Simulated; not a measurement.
## Molecular dynamics of Na3Lu4O8

Input:

```yaml
crystal:
  lattice:
    - [4.62438, 0.0, 0.0]
    - [0.0, 4.62438, 0.0]
    - [0.0, 0.0, 10.323269]
  atoms:
    - { symbol: Na, position: [0.00398462, 0.00773313, 0.55952796] }
    - { symbol: Lu, position: [-0.00887294, 0.5029043, 0.2522202] }
    - { symbol: Lu, position: [0.00591131, 0.00703711, 0.00093352] }
    - { symbol: O, position: [-0.02584785, 0.46958763, 0.4568563] }
    - { symbol: O, position: [0.03822894, -0.01351735, 0.77743495] }
    - { symbol: O, position: [0.00145017, 0.05181575, 0.20421559] }
    - { symbol: O, position: [0.03063278, 0.5249788, 0.03443839] }
    - { symbol: Na, position: [-0.03443166, 0.48731859, 0.75536983] }
    - { symbol: Na, position: [0.48848725, 0.48149906, -0.01373293] }
    - { symbol: Lu, position: [0.51371274, 0.00794189, 0.74985221] }
    - { symbol: Lu, position: [0.50018697, 0.4902369, 0.49438599] }
    - { symbol: O, position: [0.51123437, 0.01512307, 0.94190533] }
    - { symbol: O, position: [0.45859418, 0.49725395, 0.28977294] }
    - { symbol: O, position: [0.43011738, 0.46367458, 0.71012098] }
    - { symbol: O, position: [0.49626433, -0.06402438, 0.5402564] }
basis:
  ecutwfc: 420.0
kpoints:
  mp_grid: { grid: [2, 2, 1] }
hamiltonian:
  xc: pbesol
scf:
  occupations: { method: fermi_dirac, width: 0.05 }
  lower_state_search: "off"
md:
  timestep: 1
  n_steps: 260
  ensemble: nvt_langevin
  temperature: 910.0
  initial_velocities: maxwell_boltzmann
  seed: 403797
  friction: 0.05
```

Command:

```bash
$ dft run input.yaml --threads 1 --pin off --max-ram 3072MiB --backend cpu --events-out ev --progress --plain --runs-dir out
```

It goes on from the last frame of an earlier run, with new velocities.

Output, in part (step lines):

```
md step     0: t =     0.00 fs  T =   849.3 K  F+E_penalty+E_count = -67378.97620883 eV  E_kin = 1.646772 eV  (21 SCF iters)
md step     1: t =     1.00 fs  T =   845.9 K  F+E_penalty+E_count = -67378.96540639 eV  E_kin = 1.640094 eV  (13 SCF iters)
md step     2: t =     2.00 fs  T =   809.7 K  F+E_penalty+E_count = -67378.95211306 eV  E_kin = 1.569932 eV  (13 SCF iters)
md step     3: t =     3.00 fs  T =   746.9 K  F+E_penalty+E_count = -67378.94395801 eV  E_kin = 1.448082 eV  (14 SCF iters)
md step     4: t =     4.00 fs  T =   843.6 K  F+E_penalty+E_count = -67378.94147754 eV  E_kin = 1.635570 eV  (15 SCF iters)
md step     5: t =     5.00 fs  T =   840.3 K  F+E_penalty+E_count = -67378.93537856 eV  E_kin = 1.629180 eV  (11 SCF iters)
md step     6: t =     6.00 fs  T =   888.3 K  F+E_penalty+E_count = -67378.93449879 eV  E_kin = 1.722327 eV  (9 SCF iters)
md step     7: t =     7.00 fs  T =  1036.7 K  F+E_penalty+E_count = -67378.94780876 eV  E_kin = 2.009971 eV  (8 SCF iters)
[... lines left out ...]
md step   260: t =   260.00 fs  T =  1296.4 K  F+E_penalty+E_count = -67379.22739881 eV  E_kin = 2.513540 eV  (14 SCF iters)
```

The steps, from the saved trajectory:

```json
{"time (fs)": "0.0", "T (K)": "849", "potential energy less start (eV)": "0.000"}
{"time (fs)": "8.0", "T (K)": "1070", "potential energy less start (eV)": "0.010"}
{"time (fs)": "16.0", "T (K)": "757", "potential energy less start (eV)": "-0.039"}
{"time (fs)": "24.0", "T (K)": "805", "potential energy less start (eV)": "-0.101"}
{"time (fs)": "32.0", "T (K)": "840", "potential energy less start (eV)": "-0.138"}
{"time (fs)": "40.0", "T (K)": "1074", "potential energy less start (eV)": "-0.277"}
{"time (fs)": "48.0", "T (K)": "1246", "potential energy less start (eV)": "-0.274"}
{"time (fs)": "56.0", "T (K)": "920", "potential energy less start (eV)": "-0.369"}
{"time (fs)": "64.0", "T (K)": "679", "potential energy less start (eV)": "-0.258"}
{"time (fs)": "72.0", "T (K)": "906", "potential energy less start (eV)": "-0.233"}
{"time (fs)": "80.0", "T (K)": "738", "potential energy less start (eV)": "-0.148"}
{"time (fs)": "88.0", "T (K)": "936", "potential energy less start (eV)": "-0.137"}
{"time (fs)": "96.0", "T (K)": "759", "potential energy less start (eV)": "-0.120"}
{"time (fs)": "104.0", "T (K)": "815", "potential energy less start (eV)": "-0.142"}
{"time (fs)": "112.0", "T (K)": "1100", "potential energy less start (eV)": "-0.060"}
{"time (fs)": "120.0", "T (K)": "879", "potential energy less start (eV)": "0.158"}
{"time (fs)": "128.0", "T (K)": "811", "potential energy less start (eV)": "0.207"}
{"time (fs)": "136.0", "T (K)": "565", "potential energy less start (eV)": "0.234"}
{"time (fs)": "144.0", "T (K)": "673", "potential energy less start (eV)": "0.368"}
{"time (fs)": "152.0", "T (K)": "664", "potential energy less start (eV)": "0.340"}
{"time (fs)": "160.0", "T (K)": "965", "potential energy less start (eV)": "0.421"}
{"time (fs)": "168.0", "T (K)": "894", "potential energy less start (eV)": "0.348"}
{"time (fs)": "176.0", "T (K)": "649", "potential energy less start (eV)": "0.191"}
{"time (fs)": "184.0", "T (K)": "844", "potential energy less start (eV)": "0.007"}
{"time (fs)": "192.0", "T (K)": "944", "potential energy less start (eV)": "0.065"}
{"time (fs)": "200.0", "T (K)": "820", "potential energy less start (eV)": "0.070"}
{"time (fs)": "208.0", "T (K)": "578", "potential energy less start (eV)": "0.081"}
{"time (fs)": "216.0", "T (K)": "558", "potential energy less start (eV)": "-0.003"}
{"time (fs)": "224.0", "T (K)": "606", "potential energy less start (eV)": "-0.031"}
{"time (fs)": "232.0", "T (K)": "723", "potential energy less start (eV)": "-0.010"}
{"time (fs)": "240.0", "T (K)": "1212", "potential energy less start (eV)": "-0.180"}
{"time (fs)": "248.0", "T (K)": "1581", "potential energy less start (eV)": "-0.207"}
{"time (fs)": "256.0", "T (K)": "1192", "potential energy less start (eV)": "-0.275"}
```

All steps were run. A run of 0.26 ps of so small a system gives no equilibrium averages. Limits of this set-up: coarse k mesh, odd electron count without spin.

Mean squared displacements from the first frame to the last, about the centre of mass: Na 0.17 Å², Lu 0.05 Å², O 0.15 Å².

Last frame:

```xyz
15
Lattice="4.6244 0.0000 0.0000 0.0000 4.6244 0.0000 0.0000 0.0000 10.3233" Properties=species:S:1:pos:R:3
Na 0.049 0.030 5.105
Lu -0.046 2.126 2.392
Lu 0.003 -0.006 -0.033
O 0.291 2.352 5.061
O 0.313 0.101 7.975
O 0.125 0.076 2.200
O -0.044 2.357 0.304
Na 0.114 2.486 7.815
Na 2.396 2.254 0.005
Lu 2.329 0.132 7.634
Lu 2.592 2.404 5.149
O 2.631 0.002 9.750
O 2.528 2.367 2.922
O 2.611 2.509 7.395
O 2.574 0.075 5.585
```

The run took 26 min on 1 thread of Arm Neoverse V1, with other jobs on the host, peak memory 0.54 GiB.
